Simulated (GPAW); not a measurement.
Wanted: an ASE script for a GPAW 26.7.0 run.

- Task: relaxation of cell and atoms
- Functional: PBEsol
- Potentials or basis: PAW data sets generated in the run's folder for this functional
- Cutoff: 600 eV
- Basis: pw
- k mesh: 5 × 5 × 5
- Occupations: fermi-dirac, width 0.05 eV
- Spin: no spin polarisation
- Target pressure: 5 GPa
- Maxiter: 150
- Optimizer: BFGS
- Fmax: 0.02 eV/Å
- Max steps: 60
- Target pressure: 5 GPa
- Convergence: density=1e-05 forces=0.0001

Crystal: InSb3.

```
CELL_PARAMETERS angstrom
4.80637 0.00000 0.00000
0.00000 4.80637 0.00000
0.00000 0.00000 4.80637
ATOMIC_POSITIONS crystal
Sb 0.50000 0.50000 0.00000
Sb 0.00000 0.50000 0.50000
Sb 0.50000 0.00000 0.50000
In 0.00000 0.00000 0.00000
```

The cell comes from a database or a generator and needn't be the stable form of this composition.

The input as run:

run.py

```python
from ase import Atoms
from ase.filters import FrechetCellFilter
from ase.io import write
from ase.optimize import BFGS
from ase.units import GPa
from gpaw import GPAW, PW, setup_paths

setup_paths.insert(0, '.')

atoms = Atoms(['Sb', 'Sb', 'Sb', 'In'],
              cell=[[4.806367, 0.0, 0.0],
                    [0.0, 4.806367, 0.0],
                    [0.0, 0.0, 4.806367]],
              scaled_positions=[[0.5, 0.5, 0.0],
                                [0.0, 0.5, 0.5],
                                [0.5, 0.0, 0.5],
                                [0.0, 0.0, 0.0]],
              pbc=True)

calc = GPAW(mode=PW(600),
            xc='PBEsol',
            kpts={'size': (5, 5, 5), 'gamma': True},
            occupations={'name': 'fermi-dirac', 'width': 0.05},
            nbands=45,
            convergence={'density': 1e-05, 'forces': 0.0001},
            maxiter=150,
            txt='gpaw.txt')
atoms.calc = calc
opt = BFGS(FrechetCellFilter(atoms, scalar_pressure=5 * GPa), trajectory='relax.traj', logfile='-')
done = opt.run(fmax=0.02, steps=60)
calc.write('gs.gpw')
write('result.traj', atoms)
print('Converged:', done)
print('Cell:', atoms.cell.cellpar().round(4))
print('Volume:', round(atoms.get_volume(), 4))
print(atoms.get_scaled_positions().round(5))
```

Potentials or basis: PAW data sets generated in the run's folder for this functional, pw.

Command:

```bash
$ gpaw-setup -f PBEsol In Sb
$ OMP_NUM_THREADS=1 python run.py
```

Results of the run:

The relaxed volume is 24.57 Å³/atom and the relaxed cell is a = 4.615 Å, b = 4.615 Å, c = 4.615 Å, α = 90.00°, β = 90.00°, γ = 90.00°. The space group after relaxing (to 0.05 Å) is Pm-3m (No. 221), the energy change on relaxing (the enthalpy is what falls) is +13.8 meV/atom and the ionic steps are 5. The pressure after relaxing is 5.0 GPa. The band gap on the k mesh is none (metal or under the smearing width).

Caveat: the real-space grid changes only in steps as the cell moves.

Wall time 2.4 min on 1 thread of Arm Neoverse V1 (shared host), peak memory 0.28 GiB.
